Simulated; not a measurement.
**AsBr− (doublet): correlated methods under varied settings at distance As1–Br2 = 2.438 Å**

Aim: run AsBr− (doublet) at one geometry under a spread of methods and options, and see what each costs and gives.

Program: an electronic-structure code, Gaussian basis. Level of theory: the settings change from run to run. These are calculated values, not measurements.

20 further runs of the same task are left out: 1 for a known fault of the program, 18 that didn't finish, 1 set aside as unsound or not needed.

### Step 1. The geometry

The geometry derives from a PBE0/def2-TZVPD stationary point (not a proven minimum). One bond is set to the value named and the two fragments are kept rigid. No spin-orbit coupling is included. The filled d shell of As, Br may be among the frozen orbitals whatever the setting's name suggests; the logs give the count.

2 atoms, charge -1, spin multiplicity 2.

Atoms are counted from 1 here; the program's logs count them from 0.

Bond lengths: As1–Br2 2.438 Å.

### Step 2. BCCD on ROHF/STO-3G

in.yaml reads:

```yaml
crystal:
  periodic: [false, false, false]
  atoms:
    - {symbol: As, position_ang: [0.000000, 0.000000, 0.000000]}
    - {symbol: Br, position_ang: [0.000000, 0.000000, 2.438300]}
basis:
  gaussian: {orbitals: STO-3G}
total_charge: -1
magnetization: {spin_polarized: false, initial_magnetization: 1}
correlation: {method: bccd, electrons: outside_noble_gas, diis_vectors: 2}
```

Run with:

```bash
dft run in.yaml --threads 1 --pin off --events-out ev --progress --plain --max-ram 2393MiB
```

Log:

```text
Functional definition: HF
  name "HF"
  cite "Fock, Z. Phys. 61, 126 (1930) doi:10.1007/BF01340294"
  parent pbe
  exchange = exact_x
  correlation = 0
350 factors; integrals over basis functions are off by at most 1.1e-5 eV
mean field evaluation 1: about -129357.3816 eV, gradient 5.1e0 eV
mean field evaluation 2: about -129357.3959 eV, gradient 5.1e0 eV
mean field evaluation 4: about -129357.6190 eV, gradient 1.1e-1 eV
mean field evaluation 8: about -129357.6191 eV, gradient 2.1e-6 eV
mean field evaluation 16: about -129357.6191 eV, gradient 3.0e-6 eV
mean field -129357.61906089 eV, -4753.8048187442 hartree, gradient 2.1e-6 eV, S^2 0.750000; 2 other end points of the search recorded, 0 dependent functions left out
mean field evaluation 32: about -129357.3430 eV, gradient 4.2e0 eV
28 core orbitals not correlated: weight in the atoms' cores, before any rotation towards them, 0.985 or more for the frozen orbitals, at most 0.016 for the correlated occupied ones
reference -129357.61906089 eV, -4753.8048187442 hartree; 7, 6 occupied and 1, 2 virtual orbitals, 350 factors
second order -0.29555896 eV of doubles, -0.00582118 eV of singles
cycle   1  -0.38228352 eV  change   -8.1e-2 eV  update   3.2e-2
cycle   2  -0.42500809 eV  change   -4.3e-2 eV  update   1.3e-2
cycle   3  -0.42702808 eV  change   -2.0e-3 eV  update   3.4e-3
cycle   4  -0.42759639 eV  change   -5.7e-4 eV  update   1.5e-3
cycle   5  -0.42778262 eV  change   -1.9e-4 eV  update   5.7e-4
cycle   6  -0.42794505 eV  change   -1.6e-4 eV  update   2.3e-4
cycle   7  -0.42792631 eV  change    1.9e-5 eV  update   1.0e-4
cycle   8  -0.42792573 eV  change    5.8e-7 eV  update   4.4e-5
cycle   9  -0.42792090 eV  change    4.8e-6 eV  update   1.4e-5
Total energy: -129358.04698179 eV, -4753.8205445472 hartree
```

Wall time 0.51 s (1 thread of AMD EPYC 9R45, shared host).

From the report: correlation -0.4279 eV; largest double amplitude 0.10.

### Step 3. CCSDT(Q)/B/cc-pVDZ

in.yaml reads:

```yaml
crystal:
  periodic: [false, false, false]
  atoms:
    - {symbol: As, position_ang: [0.000000, 0.000000, 0.000000]}
    - {symbol: Br, position_ang: [0.000000, 0.000000, 2.438300]}
basis:
  gaussian: {orbitals: cc-pVDZ, fitting: {mean_field: def2-universal-jkfit}}
total_charge: -1
magnetization: {spin_polarized: true, initial_magnetization: 1}
hamiltonian: {xc: {name: r2SCAN}}
correlation: {method: ccsdt_q_b, electrons: outside_noble_gas}
```

Same command.

Log:

```text
Functional definition: r2SCAN
  name "r2SCAN"
  cite "Furness, Kaplan, Ning, Perdew & Sun, J. Phys. Chem. Lett. 11, 8208 (2020) doi:10.1021/acs.jpclett.0c02405"
  cite "Furness, Kaplan, Ning, Perdew & Sun, J. Phys. Chem. Lett. 11, 9248 (2020) doi:10.1021/acs.jpclett.0c03077"
  parent r2scan
  parameter k0 = 0.174
  parameter k1 = 0.065
  parameter a1 = 4.9479
  exchange = r2scan_x(k0 = k0, k1 = k1, a1 = a1)
  correlation = r2scan_c
532 factors; integrals over basis functions are off by at most 2.6e-3 eV
mean field evaluation 1: about -130883.1313 eV, gradient 2.0e1 eV
mean field evaluation 2: about -130883.1287 eV, gradient 2.0e1 eV
mean field evaluation 4: about -130886.0586 eV, gradient 1.9e0 eV
mean field evaluation 8: about -130886.0796 eV, gradient 6.9e-2 eV
mean field evaluation 16: about -130886.0796 eV, gradient 5.6e-6 eV
mean field evaluation 32: about -130885.4352 eV, gradient 3.5e0 eV
mean field -130886.07959315 eV, -4809.9747072772 hartree, gradient 5.6e-6 eV, S^2 0.753754; 5 other end points of the search recorded, 0 dependent functions left out
28 core orbitals not correlated: weight in the atoms' cores, before any rotation towards them, 1.000 or more for the frozen orbitals, at most 0.000 for the correlated occupied ones
reference -130793.31495288 eV, -4806.5656696254 hartree; 7, 6 occupied and 19, 20 virtual orbitals, 532 factors
second order -5.44031946 eV of doubles, -0.18959504 eV of singles
cycle   1  -5.95166839 eV  change   -3.3e-1 eV  update   6.8e-2
cycle   2  -6.14131300 eV  change   -1.9e-1 eV  update   3.4e-2
cycle   3  -6.26721573 eV  change   -1.3e-1 eV  update   1.4e-2
cycle   4  -6.26205568 eV  change    5.2e-3 eV  update   5.0e-3
cycle   5  -6.26257400 eV  change   -5.2e-4 eV  update   2.9e-3
cycle   6  -6.26409741 eV  change   -1.5e-3 eV  update   1.3e-3
cycle   7  -6.26374291 eV  change    3.5e-4 eV  update   6.1e-4
cycle   8  -6.26363652 eV  change    1.1e-4 eV  update   2.7e-4
cycle   9  -6.26372057 eV  change   -8.4e-5 eV  update   1.1e-4
cycle  10  -6.26364184 eV  change    7.9e-5 eV  update   4.5e-5
cycle  11  -6.26367950 eV  change   -3.8e-5 eV  update   1.9e-5
cycle  12  -6.26368571 eV  change   -6.2e-6 eV  update   7.9e-6
cycle  13  -6.26368731 eV  change   -1.6e-6 eV  update   3.8e-6
cycle  14  -6.26368826 eV  change   -9.5e-7 eV  update   1.7e-6
cycle  15  -6.26368711 eV  change    1.1e-6 eV  update   9.2e-7
perturbative correction -0.01399736 eV, -0.0005143936 hartree
Total energy: -130799.59263735 eV, -4806.7963702745 hartree
```

Wall time 12 s (1 thread of AMD EPYC 9R45, shared host).

From the report: ⟨S²⟩ of the determinant 0.754 (pure doublet: 0.75); correlation -6.2777 eV; T1 0.013; largest double amplitude 0.09. The orbitals are Kohn-Sham ones, so correlation energy and T1 don't compare with those on Hartree-Fock orbitals.

### Step 4. BCCD on ROHF/aug-cc-pVDZ

in.yaml reads:

```yaml
crystal:
  periodic: [false, false, false]
  atoms:
    - {symbol: As, position_ang: [0.000000, 0.000000, 0.000000]}
    - {symbol: Br, position_ang: [0.000000, 0.000000, 2.438300]}
basis:
  gaussian: {orbitals: aug-cc-pVDZ}
total_charge: -1
magnetization: {spin_polarized: false, initial_magnetization: 1}
correlation: {method: bccd, electrons: outside_noble_gas, diis_vectors: 4}
output: {forces: true}
```

Launched as before.

Log:

```text
Functional definition: HF
  name "HF"
  cite "Fock, Z. Phys. 61, 126 (1930) doi:10.1007/BF01340294"
  parent pbe
  exchange = exact_x
  correlation = 0
819 factors; integrals over basis functions are off by at most 7.1e-4 eV
mean field evaluation 1: about -130792.9744 eV, gradient 1.6e1 eV
mean field evaluation 2: about -130792.9746 eV, gradient 1.6e1 eV
mean field evaluation 4: about -130794.2510 eV, gradient 1.2e0 eV
mean field evaluation 8: about -130794.2660 eV, gradient 1.6e-4 eV
mean field evaluation 16: about -130794.2657 eV, gradient 1.2e-1 eV
mean field evaluation 32: about -130789.5613 eV, gradient 1.0e-4 eV
mean field evaluation 64: about -130788.8694 eV, gradient 6.3e0 eV
mean field evaluation 96: about -130789.5613 eV, gradient 5.4e-4 eV
mean field evaluation 128: about -130784.8986 eV, gradient 2.6e0 eV
mean field evaluation 160: about -130791.5333 eV, gradient 2.5e0 eV
mean field evaluation 192: about -130786.1928 eV, gradient 6.2e-3 eV
mean field evaluation 224: about -130789.5613 eV, gradient 4.3e-2 eV
mean field evaluation 256: about -130791.7235 eV, gradient 4.2e-2 eV
mean field evaluation 288: about -130786.1928 eV, gradient 8.8e-4 eV
mean field evaluation 320: about -130790.3189 eV, gradient 5.8e0 eV
mean field -130794.26598223 eV, -4806.6006193091 hartree, gradient 2.3e-6 eV, S^2 0.750000; 8 other end points of the search recorded, 0 dependent functions left out
mean field evaluation 352: about -130794.3402 eV, gradient 3.1e-1 eV
mean field evaluation 384: about -130793.3216 eV, gradient 8.0e-1 eV
determinant -130794.26598223 eV, -4806.6006193091 hartree, with singles and doubles -130800.83852262 eV, -4806.8421557137 hartree
determinant -130791.72356825 eV, -4806.5071873189 hartree, with singles and doubles -130798.55349492 eV, -4806.7581824946 hartree
determinant -130789.56130039 eV, -4806.4277254406 hartree, with singles and doubles -130796.48774499 eV, -4806.6822675848 hartree
28 core orbitals not correlated: weight in the atoms' cores, before any rotation towards them, 1.000 or more for the frozen orbitals, at most 0.000 for the correlated occupied ones
reference -130794.26598223 eV, -4806.6006193091 hartree; 7, 6 occupied and 37, 38 virtual orbitals, 819 factors
second order -5.84882954 eV of doubles, -0.05972302 eV of singles
cycle   1  -6.56553812 eV  change    7.0e-3 eV  update   6.8e-3
cycle   2  -6.56522915 eV  change    3.1e-4 eV  update   1.6e-3
cycle   3  -6.56516615 eV  change    6.3e-5 eV  update   7.1e-4
cycle   4  -6.56483668 eV  change    3.3e-4 eV  update   2.8e-4
cycle   5  -6.56490964 eV  change   -7.3e-5 eV  update   1.2e-4
cycle   6  -6.56491856 eV  change   -8.9e-6 eV  update   5.1e-5
cycle   7  -6.56491863 eV  change   -6.4e-8 eV  update   1.7e-5
cycle   8  -6.56491951 eV  change   -8.8e-7 eV  update   7.8e-6
cycle   9  -6.56491776 eV  change    1.7e-6 eV  update   3.5e-6
cycle  10  -6.56491813 eV  change   -3.7e-7 eV  update   1.9e-6
cycle  11  -6.56491795 eV  change    1.9e-7 eV  update   7.9e-7
the calculation of the forces begins
Total energy: -130800.83090017 eV, -4806.8418755938 hartree
Atom 0 at     0.000000     0.000000     0.000000 Å, force    -0.000000     0.000000    -0.593172 eV/Å
Atom 1 at     0.000000     0.000000     2.438300 Å, force    -0.000000     0.000000     0.593172 eV/Å
Dipole moment:    -0.000000    -0.000000     0.363371 e Å
```

It took 20 s on 1 thread of AMD EPYC 9R45, shared host.

From the report: correlation -6.5649 eV; largest double amplitude 0.05.

### Step 5. CCSD(T) on UHF/def2-SVPD

in.yaml reads:

```yaml
crystal:
  periodic: [false, false, false]
  atoms:
    - {symbol: As, position_ang: [0.000000, 0.000000, 0.000000]}
    - {symbol: Br, position_ang: [0.000000, 0.000000, 2.438300]}
basis:
  gaussian: {orbitals: def2-SVPD}
total_charge: -1
magnetization: {spin_polarized: true, initial_magnetization: 1}
correlation: {method: ccsd_t, electrons: outside_noble_gas}
output: {forces: true}
```

Launched as before.

Log:

```text
Functional definition: HF
  name "HF"
  cite "Fock, Z. Phys. 61, 126 (1930) doi:10.1007/BF01340294"
  parent pbe
  exchange = exact_x
  correlation = 0
752 factors; integrals over basis functions are off by at most 7.5e-4 eV
mean field evaluation 1: about -130778.3977 eV, gradient 1.3e1 eV
mean field evaluation 2: about -130778.4042 eV, gradient 1.3e1 eV
mean field evaluation 4: about -130779.5558 eV, gradient 1.4e0 eV
mean field evaluation 8: about -130779.5937 eV, gradient 9.2e-2 eV
mean field evaluation 16: about -130779.3443 eV, gradient 7.5e0 eV
mean field evaluation 32: about -130779.5939 eV, gradient 3.2e-4 eV
mean field evaluation 64: about -130779.0218 eV, gradient 2.0e0 eV
mean field evaluation 96: about -130779.1085 eV, gradient 2.9e0 eV
mean field evaluation 128: about -130778.6485 eV, gradient 1.7e0 eV
mean field evaluation 160: about -130776.5474 eV, gradient 8.0e0 eV
mean field evaluation 192: about -130778.1641 eV, gradient 2.3e0 eV
mean field evaluation 224: about -130776.9959 eV, gradient 1.5e-3 eV
mean field evaluation 256: about -130778.3549 eV, gradient 3.2e-4 eV
mean field evaluation 288: about -130778.4072 eV, gradient 1.4e-1 eV
mean field evaluation 320: about -130773.6601 eV, gradient 8.2e0 eV
mean field evaluation 352: about -130776.0576 eV, gradient 9.5e-1 eV
mean field evaluation 384: about -130777.0574 eV, gradient 2.5e0 eV
mean field evaluation 416: about -130775.4826 eV, gradient 1.5e0 eV
mean field evaluation 448: about -130778.4024 eV, gradient 3.4e-1 eV
mean field evaluation 480: about -130778.3548 eV, gradient 2.9e-2 eV
mean field evaluation 512: about -130776.9947 eV, gradient 1.7e-1 eV
mean field evaluation 544: about -130776.3812 eV, gradient 6.5e-2 eV
mean field evaluation 576: about -130776.3869 eV, gradient 1.9e-3 eV
mean field evaluation 608: about -130775.6641 eV, gradient 9.1e0 eV
mean field evaluation 640: about -130779.5203 eV, gradient 3.2e0 eV
mean field evaluation 672: about -130779.5909 eV, gradient 3.6e-1 eV
mean field evaluation 704: about -130778.4082 eV, gradient 2.7e-2 eV
mean field evaluation 736: about -130776.9959 eV, gradient 7.6e-4 eV
mean field evaluation 768: about -130778.0621 eV, gradient 2.5e0 eV
mean field evaluation 800: about -130776.9959 eV, gradient 7.9e-4 eV
mean field evaluation 832: about -130775.9703 eV, gradient 5.0e-1 eV
mean field evaluation 864: about -130776.0867 eV, gradient 2.4e0 eV
mean field evaluation 896: about -130773.9013 eV, gradient 1.2e1 eV
mean field evaluation 928: about -130779.5939 eV, gradient 1.0e-2 eV
mean field evaluation 960: about -130778.3549 eV, gradient 1.4e-3 eV
mean field evaluation 992: about -130778.4073 eV, gradient 1.5e-1 eV
mean field evaluation 1024: about -130776.0421 eV, gradient 5.9e-2 eV
mean field evaluation 1056: about -130776.0422 eV, gradient 1.5e-2 eV
mean field evaluation 1088: about -130775.7818 eV, gradient 6.2e0 eV
mean field evaluation 1120: about -130774.6316 eV, gradient 5.6e-1 eV
mean field evaluation 1152: about -130775.3598 eV, gradient 7.9e-1 eV
mean field -130779.59393720 eV, -4806.0614315994 hartree, gradient 2.4e-6 eV, S^2 0.762209; 14 other end points of the search recorded, 0 dependent functions left out
determinant -130779.59393720 eV, -4806.0614315994 hartree, with singles and doubles -130786.14180002 eV, -4806.3020611199 hartree
determinant -130778.40821213 eV, -4806.0178570069 hartree, with singles and doubles -130784.83929248 eV, -4806.2541948506 hartree
determinant -130778.35487511 eV, -4806.0158969074 hartree, with singles and doubles -130784.73840369 eV, -4806.2504872561 hartree
determinant -130776.99585851 eV, -4805.9659539686 hartree, with singles and doubles -130783.82108394 eV, -4806.2167763770 hartree
determinant -130776.38686535 eV, -4805.9435738829 hartree, with singles and doubles -130782.90058419 eV, -4806.1829486352 hartree
28 core orbitals not correlated: weight in the atoms' cores, before any rotation towards them, 1.000 or more for the frozen orbitals, at most 0.000 for the correlated occupied ones
reference -130779.59393720 eV, -4806.0614315994 hartree; 7, 6 occupied and 44, 45 virtual orbitals, 752 factors
second order -5.85628493 eV of doubles, -0.00000000 eV of singles
cycle   1  -6.54798951 eV  change   -1.3e-4 eV  update   5.8e-4
cycle   2  -6.54807096 eV  change   -8.1e-5 eV  update   3.8e-4
cycle   3  -6.54803615 eV  change    3.5e-5 eV  update   1.6e-4
cycle   4  -6.54804744 eV  change   -1.1e-5 eV  update   4.9e-5
cycle   5  -6.54809468 eV  change   -4.7e-5 eV  update   1.6e-5
cycle   6  -6.54811199 eV  change   -1.7e-5 eV  update   5.1e-6
cycle   7  -6.54810969 eV  change    2.3e-6 eV  update   2.1e-6
cycle   8  -6.54810791 eV  change    1.8e-6 eV  update   8.0e-7
cycle   9  -6.54810797 eV  change   -5.7e-8 eV  update   2.6e-7
cycle  10  -6.54810801 eV  change   -4.2e-8 eV  update   1.0e-7
cycle  11  -6.54810805 eV  change   -3.6e-8 eV  update   4.8e-8
perturbative correction -0.21700793 eV, -0.0079748942 hartree
the calculation of the forces begins
Total energy: -130786.35905317 eV, -4806.3100450259 hartree
Atom 0 at     0.000000     0.000000     0.000000 Å, force     0.000000    -0.000000    -0.674787 eV/Å
Atom 1 at     0.000000     0.000000     2.438300 Å, force    -0.000000     0.000000     0.674787 eV/Å
Dipole moment:     0.000000    -0.000000     0.228718 e Å
```

Wall time 36 s (1 thread of AMD EPYC 9R45, shared host).

From the report: ⟨S²⟩ of the determinant 0.762 (pure doublet: 0.75); correlation -6.7651 eV; T1 0.015; largest double amplitude 0.03.

### Step 6. The runs in one table

Where basis and cores are those of an earlier UCCSDT(Q)/aug-cc-pVDZ run (-130801.1020 eV), and the state is the same kind, the miss against it is given.

```csv
level,correlated,functions,energy (eV),from UCCSDT(Q) (meV),time
BCCD on ROHF/STO-3G,outside noble gas,36,-129358.0470,,0.51 s
CCSDT(Q)/B/cc-pVDZ (on r2SCAN orbitals),outside noble gas,54,-130799.5926,,12 s
BCCD on ROHF/aug-cc-pVDZ,outside noble gas,72,-130800.8309,271.1,20 s
CCSD(T) on UHF/def2-SVPD,outside noble gas,79,-130786.3591,,36 s
```

### Step 7. Summary of results

| quantity | value |
| --- | --- |
| runs | 4 |
| quickest | BCCD on ROHF/STO-3G, 0.51 s |
| slowest | CCSD(T) on UHF/def2-SVPD, 36 s |

What this shows: Total energies in different bases, with other cores or another treatment of relativity can't be set against each other. CCSD(T) on UHF/def2-SVPD took 71 times as long as BCCD on ROHF/STO-3G; the jobs differ in more than the method.
